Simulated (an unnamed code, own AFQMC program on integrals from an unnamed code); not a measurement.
# WH (doublet): AFQMC on the coupled-cluster ladder at distance W1–H2 = 1.547 Å, def2-TZVP

Aim: compute WH (doublet) with auxiliary-field quantum Monte Carlo on the same integrals as coupled cluster, and set the energies side by side.

Program: unnamed code, Gaussian basis, and an in-house AFQMC program on its integrals; all values are calculated. Level of theory: def2-TZVP, frozen cores. These are calculated values, not measurements.

Plan: PBE (unrestricted); r2SCAN (unrestricted); PBE0 (unrestricted); B3LYP (unrestricted); wB97M-V (unrestricted); B2PLYP (unrestricted); CCSD(T) on UHF; Phaseless AFQMC, CISD trial on UHF; Phaseless AFQMC, single-determinant trial on UHF; CCSD(T) on ROHF; Phaseless AFQMC, CISD trial on ROHF; Phaseless AFQMC, single-determinant trial on ROHF; Free-projection AFQMC, CISD trial on ROHF.

31 further runs of the same task are left out: 2 for a known fault of the program, 12 that didn't finish, 17 set aside as unsound or not needed.

### Step 1. The geometry

The geometry derives from a PBE0/def2-TZVP stationary point (not a proven minimum). One bond is set to the value named and the two fragments are kept rigid. No spin-orbit coupling is included. Elements past krypton take def2 core potentials.

2 atoms, charge 0, spin multiplicity 2.

Atoms are counted from 1 here; the program's logs count them from 0.

Bond lengths: W1–H2 1.547 Å.

### Step 2. PBE (unrestricted)

Contents of in.yaml:

```yaml
crystal:
  periodic: [false, false, false]
  atoms:
    - {symbol: W, position_ang: [0.000000, 0.000000, 0.000000]}
    - {symbol: H, position_ang: [0.000000, 0.000000, 1.547000]}
basis:
  gaussian: {orbitals: def2-TZVP}
magnetization: {spin_polarized: true, initial_magnetization: 1}
hamiltonian: {xc: {name: PBE}}
output: {orbitals: {seedname: orbitals}}
```

Started as:

```console
> dft run in.yaml --threads 1 --pin off --events-out ev --progress --plain --max-ram 1382MiB
```

The log of the run:

```text
Functional definition: PBE
  name "PBE"
  cite "Perdew, Burke & Ernzerhof, Phys. Rev. Lett. 77, 3865 (1996) doi:10.1103/PhysRevLett.77.3865"
  parent pbe
  parameter kappa = 0.804
  parameter beta = 0.06672455060314922
  exchange = pbe_x(kappa = kappa, mu = beta*pi^2/3)
  correlation = pbe_c(beta = beta)
368 factors; their error is unknown
mean field evaluation 1: about -1830.9821 eV, gradient 2.4e1 eV
mean field evaluation 2: about -1828.1167 eV, gradient 3.8e1 eV
mean field evaluation 4: about -1835.2353 eV, gradient 1.0e1 eV
mean field evaluation 8: about -1837.1740 eV, gradient 2.1e0 eV
mean field evaluation 16: about -1837.3230 eV, gradient 4.4e-5 eV
mean field evaluation 32: about -1834.5253 eV, gradient 2.1e-5 eV
mean field evaluation 64: about -1836.3182 eV, gradient 1.8e-4 eV
mean field evaluation 96: about -1837.3162 eV, gradient 1.9e-1 eV
mean field evaluation 128: about -1837.3212 eV, gradient 9.8e-2 eV
mean field evaluation 160: about -1835.5890 eV, gradient 5.4e0 eV
mean field evaluation 192: about -1836.4847 eV, gradient 7.3e-1 eV
mean field -1837.32299656 eV, -67.5203747414 hartree, gradient 1.6e-6 eV, S^2 2.486254; 11 other end points of the search recorded, 0 dependent functions left out
reference -1837.32302918 eV, -67.5203759399 hartree; 8, 7 occupied and 38, 39 virtual orbitals, 368 factors
Total energy: -1837.32302918 eV, -67.5203759399 hartree
```

Run time: 10 s. Hardware: 1 thread of Intel Xeon Platinum 8559C (Emerald Rapids), shared host.

From the report: ⟨S²⟩ of the determinant 2.486 (pure doublet: 0.75). The determinant is far from a pure spin state, so its energy mixes those of several spin states (harmless only where they are near-degenerate, as at dissociation).

### Step 3. r2SCAN (unrestricted)

in.yaml: that of step 2 with these lines changed.

```diff
@@ -8,3 +8,2 @@
 magnetization: {spin_polarized: true, initial_magnetization: 1}
-hamiltonian: {xc: {name: PBE}}
-output: {orbitals: {seedname: orbitals}}
+hamiltonian: {xc: {name: r2SCAN}}
```

The command is unchanged.

The log of the run (excerpt; [...] marks lines left out):

```text
Functional definition: r2SCAN
  name "r2SCAN"
  cite "Furness, Kaplan, Ning, Perdew & Sun, J. Phys. Chem. Lett. 11, 8208 (2020) doi:10.1021/acs.jpclett.0c02405"
  cite "Furness, Kaplan, Ning, Perdew & Sun, J. Phys. Chem. Lett. 11, 9248 (2020) doi:10.1021/acs.jpclett.0c03077"
  parent r2scan
[...]
368 factors; their error is unknown
[...]
mean field -1837.47526190 eV, -67.5259703893 hartree, gradient 4.4e-6 eV, S^2 2.570241; 25 other end points of the search recorded, 0 dependent functions left out
reference -1837.47527914 eV, -67.5259710227 hartree; 8, 7 occupied and 38, 39 virtual orbitals, 368 factors
Total energy: -1837.47527914 eV, -67.5259710227 hartree
```

Run time: 35 s. Hardware: 1 thread of Intel Xeon Platinum 8559C (Emerald Rapids), shared host.

From the report: ⟨S²⟩ of the determinant 2.570 (pure doublet: 0.75). The determinant is far from a pure spin state, so its energy mixes those of several spin states (harmless only where they are near-degenerate, as at dissociation).

### Step 4. PBE0 (unrestricted)

in.yaml: that of step 3 with these lines changed.

```diff
@@ -8,2 +8,3 @@
 magnetization: {spin_polarized: true, initial_magnetization: 1}
-hamiltonian: {xc: {name: r2SCAN}}
+hamiltonian: {xc: {name: PBE0}}
+output: {orbitals: {seedname: orbitals}}
```

Launched as before.

The log of the run (excerpt; [...] marks lines left out):

```text
Functional definition: PBE0
  name "PBE0"
  cite "Adamo & Barone, J. Chem. Phys. 110, 6158 (1999) doi:10.1063/1.478522"
  cite "Perdew, Burke & Ernzerhof, Phys. Rev. Lett. 77, 3865 (1996) doi:10.1103/PhysRevLett.77.3865"
  parent pbe
[...]
444 factors; their error is unknown
[...]
mean field -1836.11652060 eV, -67.4760375675 hartree, gradient 5.8e-6 eV, S^2 2.503606; 13 other end points of the search recorded, 0 dependent functions left out
reference -1836.11654504 eV, -67.4760384657 hartree; 8, 7 occupied and 38, 39 virtual orbitals, 444 factors
Total energy: -1836.11654504 eV, -67.4760384657 hartree
```

Run time: 10 s. Hardware: 1 thread of Intel Xeon Platinum 8559C (Emerald Rapids), shared host.

From the report: ⟨S²⟩ of the determinant 2.504 (pure doublet: 0.75). The determinant is far from a pure spin state, so its energy mixes those of several spin states (harmless only where they are near-degenerate, as at dissociation).

### Step 5. B3LYP (unrestricted)

in.yaml: that of step 4 with these lines changed.

```diff
@@ -8,3 +8,2 @@
 magnetization: {spin_polarized: true, initial_magnetization: 1}
-hamiltonian: {xc: {name: PBE0}}
-output: {orbitals: {seedname: orbitals}}
+hamiltonian: {xc: {name: B3LYP}}
```

Launched as before.

The log of the run (excerpt; [...] marks lines left out):

```text
Functional definition: B3LYP
  name "B3LYP"
  cite "Stephens, Devlin, Chabalowski & Frisch, J. Phys. Chem. 98, 11623 (1994) doi:10.1021/j100096a001"
  cite "Becke, Phys. Rev. A 38, 3098 (1988) doi:10.1103/PhysRevA.38.3098"
  cite "Lee, Yang & Parr, Phys. Rev. B 37, 785 (1988) doi:10.1103/PhysRevB.37.785"
  cite "Vosko, Wilk & Nusair, Can. J. Phys. 58, 1200 (1980) doi:10.1139/p80-159"
[...]
437 factors; their error is unknown
[...]
mean field -1837.24224212 eV, -67.5174070703 hartree, gradient 5.5e-6 eV, S^2 2.393628; 16 other end points of the search recorded, 0 dependent functions left out
reference -1837.24241702 eV, -67.5174134978 hartree; 8, 7 occupied and 38, 39 virtual orbitals, 437 factors
Total energy: -1837.24241702 eV, -67.5174134978 hartree
```

Run time: 16 s. Hardware: 1 thread of Intel Xeon Platinum 8559C (Emerald Rapids), shared host.

From the report: ⟨S²⟩ of the determinant 2.394 (pure doublet: 0.75). The determinant is far from a pure spin state, so its energy mixes those of several spin states (harmless only where they are near-degenerate, as at dissociation).

### Step 6. wB97M-V (unrestricted)

in.yaml: that of step 5 with these lines changed.

```diff
@@ -8,2 +8,3 @@
 magnetization: {spin_polarized: true, initial_magnetization: 1}
-hamiltonian: {xc: {name: B3LYP}}
+hamiltonian: {xc: {name: wB97M-V}}
+output: {orbitals: {seedname: orbitals}}
```

The command is unchanged.

The log of the run (excerpt; [...] marks lines left out):

```text
Functional definition: wB97M-V
  name "wB97M-V"
  cite "Mardirossian & Head-Gordon, J. Chem. Phys. 144, 214110 (2016) doi:10.1063/1.4952647"
  cite "Becke, J. Chem. Phys. 107, 8554 (1997) doi:10.1063/1.475007"
  cite "Vydrov & Van Voorhis, J. Chem. Phys. 133, 244103 (2010) doi:10.1063/1.3521275"
  # Of w^i u^j: cxij and so on, Table III.
[...]
  gx(w, u) = 1 - cx + cx01*u + cx10*w
  gss(w, u) = css00 + css04*u^4 + css10*w + css20*w^2 + css43*w^4*u^3
  gos(w, u) = cos00 + cos10*w + (cos20 + cos21*u)*w^2 + (cos60 + cos61*u)*w^6
[...]
      + integral(e_c_pw_mod_opposite_spin*gos(b97_w_opposite, b97_u_opposite)) + vv10(b, c)
412 factors; their error is unknown
96 factors; integrals over basis functions are off by at most 2.7e-5 eV
[...]
mean field -1833.67550101 eV, -67.3863317523 hartree, gradient 3.3e-6 eV, S^2 2.277829; 11 other end points of the search recorded, 0 dependent functions left out
reference -1833.67553878 eV, -67.3863331401 hartree; 8, 7 occupied and 38, 39 virtual orbitals, 412 factors
Total energy: -1833.67553878 eV, -67.3863331401 hartree
```

Run time: 36 s. Hardware: 1 thread of Intel Xeon Platinum 8559C (Emerald Rapids), shared host; peak memory 0.25 GiB.

From the report: ⟨S²⟩ of the determinant 2.278 (pure doublet: 0.75). The determinant is far from a pure spin state, so its energy mixes those of several spin states (harmless only where they are near-degenerate, as at dissociation).

### Step 7. B2PLYP (unrestricted)

in.yaml: that of step 6 with these lines changed.

```diff
@@ -8,3 +8,3 @@
 magnetization: {spin_polarized: true, initial_magnetization: 1}
-hamiltonian: {xc: {name: wB97M-V}}
-output: {orbitals: {seedname: orbitals}}
+hamiltonian: {xc: {name: B2PLYP}}
+correlation: {electrons: outside_noble_gas}
```

The command is unchanged.

The log of the run (excerpt; [...] marks lines left out):

```text
Functional definition: B2PLYP
  name "B2PLYP"
  cite "Grimme, J. Chem. Phys. 124, 034108 (2006) doi:10.1063/1.2148954"
  cite "Becke, Phys. Rev. A 38, 3098 (1988) doi:10.1103/PhysRevA.38.3098"
  cite "Lee, Yang & Parr, Phys. Rev. B 37, 785 (1988) doi:10.1103/PhysRevB.37.785"
[...]
422 factors; integrals over basis functions are off by at most 1.1e-3 eV
[...]
mean field -1829.70737519 eV, -67.2405058182 hartree, gradient 2.2e-6 eV, S^2 2.444959; 12 other end points of the search recorded, 0 dependent functions left out
4 core orbitals not correlated: weight in the atoms' cores, before any rotation towards them, 0.999 or more for the frozen orbitals, at most 0.001 for the correlated occupied ones
reference -1829.70748503 eV, -67.2405098545 hartree; 4, 3 occupied and 38, 39 virtual orbitals, 422 factors
second order -3.85273625 eV of doubles, -0.00000000 eV of singles
Total energy: -1830.74772381 eV, -67.2787379248 hartree
```

Run time: 9 s. Hardware: 1 thread of Intel Xeon Platinum 8559C (Emerald Rapids), shared host.

From the report: ⟨S²⟩ of the determinant 2.445 (pure doublet: 0.75). The determinant is far from a pure spin state, so its energy mixes those of several spin states (harmless only where they are near-degenerate, as at dissociation).

### Step 8. CCSD(T) on UHF

in.yaml: that of step 7 with these lines changed.

```diff
@@ -8,3 +8,2 @@
 magnetization: {spin_polarized: true, initial_magnetization: 1}
-hamiltonian: {xc: {name: B2PLYP}}
-correlation: {electrons: outside_noble_gas}
+correlation: {method: ccsd_t, electrons: outside_noble_gas, hamiltonian_folder: ham}
```

Launched as before.

The log of the run (excerpt; [...] marks lines left out):

```text
Functional definition: HF
  name "HF"
  cite "Fock, Z. Phys. 61, 126 (1930) doi:10.1007/BF01340294"
  parent pbe
[...]
422 factors; integrals over basis functions are off by at most 1.1e-3 eV
[...]
mean field -1818.44917723 eV, -66.8267746740 hartree, gradient 2.8e-6 eV, S^2 2.552667; 42 other end points of the search recorded, 0 dependent functions left out
determinant -1818.44917723 eV, -66.8267746740 hartree, with singles and doubles -1822.19669761 eV, -66.9644935079 hartree
determinant -1818.44770139 eV, -66.8267204380 hartree, with singles and doubles -1822.20059331 eV, -66.9646366723 hartree
determinant -1818.38136801 eV, -66.8242827313 hartree, with singles and doubles -1822.10184317 eV, -66.9610076717 hartree
determinant -1818.31116222 eV, -66.8217027160 hartree, with singles and doubles -1822.08861791 eV, -66.9605216522 hartree
[...]
determinant -1816.92462127 eV, -66.7707482760 hartree, with singles and doubles -1821.58431428 eV, -66.9419888355 hartree
determinant -1816.47881501 eV, -66.7543651981 hartree, with singles and doubles -1820.88527055 eV, -66.9162994523 hartree
determinant -1817.30175168 eV, -66.7846075629 hartree, with singles and doubles -1821.11536185 eV, -66.9247551516 hartree
4 core orbitals not correlated: weight in the atoms' cores, before any rotation towards them, 0.998 or more for the frozen orbitals, at most 0.001 for the correlated occupied ones
reference -1818.44917723 eV, -66.8267746740 hartree; 4, 3 occupied and 38, 39 virtual orbitals, 422 factors
second order -2.97580926 eV of doubles, -0.00000000 eV of singles
cycle   1  -4.06567483 eV  change    7.3e-7 eV  update   4.4e-6
[...]
cycle  12  -4.06564842 eV  change    2.3e-6 eV  update   4.4e-7
perturbative correction -0.80512186 eV, -0.0295876825 hartree
WARN: the results are in doubt because among natural orbitals the method converges to other amplitudes
Total energy: -1823.31994750 eV, -67.0057721800 hartree
In doubt: among natural orbitals the method converges to other amplitudes
```

Run time: 39 s. Hardware: 1 thread of Intel Xeon Platinum 8559C (Emerald Rapids), shared host.

From the report: ⟨S²⟩ of the determinant 2.553 (pure doublet: 0.75); correlation -4.8708 eV; T1 0.062; largest double amplitude 0.36. The determinant is far from a pure spin state, so its energy mixes those of several spin states (harmless only where they are near-degenerate, as at dissociation). The program marks this result as in doubt; its last lines say why.

This run also writes the integrals to the folder ham.

### Step 9. Phaseless AFQMC, CISD trial on UHF

It reads the integrals that the CCSD(T) run on this determinant wrote.

Started as:

```console
> afqmc ham --method phaseless --trial cisd --walkers 60 --populations 1 --least-time 40 --time-step 0.005 --steps-per-block 50 --equilibration-blocks 40 --max-blocks 300 --target-error 0.00032 --factor-cut 1e-05 --start spin_pure --seed 6430 --release-times 0.24,0.6,1.2,2,3,4.2 --release-step 0.04 --release-every 4 --taylor-order 6
```

The log of the run:

```text
orbitals 42  electrons 4 3  factors 329 of 422
reference energy -66.82677467 Eh
CCSD correlation -0.14940943 Eh in 33 cycles, weight of the determinant in the CISD state 0.5152
energy of the start -67.212561 Eh
 block  time / (1/Eh)  mean weight  energy / Eh
     1     0.250  0.9973  -67.087443
     2     0.500  0.9982  -67.050596
     3     0.750  0.9999  -67.037129
     4     1.000  0.9995  -67.010833
     5     1.250  0.9991  -66.982250
     6     1.500  0.9996  -66.973789
     7     1.750  0.9997  -66.984689
     8     2.000  0.9999  -66.964515
     9     2.250  1.0000  -66.969970
    10     2.500  1.0022  -66.963761
    17     4.250  1.0004  -66.954297
    25     6.250  1.0008  -66.987666
    33     8.250  0.9997  -66.972313
    41    10.250  1.0000  -66.962027
    49    12.250  1.0010  -67.008384
    57    14.250  1.0004  -66.962663
    65    16.250  1.0020  -66.967873
    73    18.250  1.0014  -67.000090
    81    20.250  1.0010  -66.976820
    89    22.250  1.0030  -66.969310
    97    24.250  1.0020  -66.965990
   105    26.250  1.0003  -66.975616
   113    28.250  0.9988  -66.962000
   121    30.250  1.0008  -66.966446
   129    32.250  0.9990  -66.988183
   137    34.250  1.0001  -67.005066
   145    36.250  1.0018  -66.984952
   153    38.250  0.9999  -66.971686
   161    40.250  1.0035  -66.989282
   169    42.250  0.9991  -66.995050
   177    44.250  0.9979  -66.970464
   185    46.250  0.9995  -66.968260
   193    48.250  0.9994  -66.964488
   201    50.250  1.0001  -66.966119
   209    52.250  0.9996  -66.972741
   217    54.250  1.0003  -66.983428
   225    56.250  0.9993  -66.977868
   233    58.250  1.0018  -66.979399
   241    60.250  1.0000  -66.952231
   249    62.250  0.9985  -66.985095
   257    64.250  1.0009  -66.965778
   265    66.250  1.0005  -66.969662
   273    68.250  1.0015  -66.991376
   281    70.250  0.9933  -67.002504
   289    72.250  1.0009  -66.975963
   297    74.250  1.0017  -66.943071
   305    76.250  1.0004  -66.989858
   313    78.250  0.9998  -66.969691
   321    80.250  1.0005  -66.985155
   329    82.250  0.9997  -66.967177
   337    84.250  1.0019  -66.974470
blocks merged  error / Eh  count
     1  0.000754  300
     2  0.000902  150
     4  0.001134  75
     8  0.001270  37
    16  0.001475  18
    32  0.001455  9
released: time / (1/Eh)  energy / Eh  error  mean overlap
  0.24  -66.972953  0.001635  0.9940
  0.60  -66.974132  0.002454  1.0040
  1.20  -66.973607  0.002290  1.0132
  2.00  -66.973452  0.002542  1.0160
  3.00  -66.978361  0.004195  0.9919
  4.20  -66.970357  0.005038  0.9560
energy -66.975192 +/- 0.001475 Eh
```

Energy -1822.4878 ± 0.0401 eV. The run doesn't count as converged. Caveats: constraint bias not in the error; error above the target; other amplitudes.

### Step 10. Phaseless AFQMC, single-determinant trial on UHF

It reads the integrals that the CCSD(T) run on this determinant wrote.

Started as:

```console
> afqmc ham --method phaseless --trial hf --walkers 120 --populations 1 --least-time 40 --time-step 0.005 --steps-per-block 20 --equilibration-blocks 160 --max-blocks 600 --target-error 0.0009600000000000001 --factor-cut 1e-05 --start spin_pure --seed 7848 --taylor-order 6
```

The log of the run:

```text
orbitals 42  electrons 4 3  factors 329 of 422
reference energy -66.82677467 Eh
CCSD correlation -0.14940943 Eh in 33 cycles, weight of the determinant in the CISD state 0.5152
energy of the start -66.802564 Eh
 block  time / (1/Eh)  mean weight  energy / Eh
     1     0.100  0.9994  -66.824910
     2     0.200  1.0004  -66.844004
     3     0.300  0.9992  -66.858680
     4     0.400  1.0007  -66.865366
     5     0.500  1.0001  -66.880519
     6     0.600  1.0011  -66.885393
     7     0.700  1.0024  -66.886231
     8     0.800  1.0007  -66.892668
     9     0.900  0.9999  -66.905036
    10     1.000  0.9991  -66.909377
    20     2.000  1.0008  -66.926029
    39     3.900  1.0006  -66.941565
    58     5.800  0.9985  -66.950544
    77     7.700  1.0016  -66.943104
    96     9.600  0.9998  -66.954562
   115    11.500  1.0001  -66.946066
   134    13.400  1.0018  -66.950952
   153    15.300  1.0000  -66.944012
   172    17.200  1.0004  -66.939706
   191    19.100  1.0015  -66.928441
   210    21.000  0.9993  -66.941751
   229    22.900  0.9994  -66.958981
   248    24.800  1.0006  -66.924671
   267    26.700  1.0011  -66.945185
   286    28.600  1.0008  -66.931496
   305    30.500  0.9990  -66.932923
   324    32.400  1.0009  -66.946133
   343    34.300  1.0000  -66.920036
   362    36.200  1.0008  -66.942444
   381    38.100  0.9996  -66.910202
   400    40.000  1.0018  -66.943298
   419    41.900  1.0003  -66.940221
   438    43.800  1.0019  -66.924107
   457    45.700  1.0008  -66.953279
   476    47.600  1.0010  -66.962369
   495    49.500  0.9983  -66.943506
   514    51.400  0.9993  -66.937653
   533    53.300  0.9979  -66.958400
   552    55.200  0.9994  -66.938551
   571    57.100  1.0011  -66.933027
   590    59.000  1.0008  -66.950381
   609    60.900  0.9874  -66.964811
   628    62.800  1.0009  -66.959765
   647    64.700  0.9996  -66.938841
   666    66.600  1.0001  -66.945070
   685    68.500  1.0001  -66.948032
   704    70.400  0.9996  -66.933009
   723    72.300  0.9923  -66.933062
   742    74.200  1.0001  -66.932840
blocks merged  error / Eh  count
     1  0.000508  600
     2  0.000678  300
     4  0.000885  150
     8  0.001146  75
    16  0.001304  37
    32  0.001505  18
    64  0.001968  9
energy -66.941378 +/- 0.001505 Eh
```

Hardware: 1 thread of Intel Xeon Platinum 8559C (Emerald Rapids), shared host.

Energy -1821.5677 ± 0.0409 eV. Caveats: constraint bias not in the error; error above the target; other amplitudes. The error still grows with block length (0.0355 to 0.0535 eV), so the bar may be too small.

(Continued in part 2 of 2.)
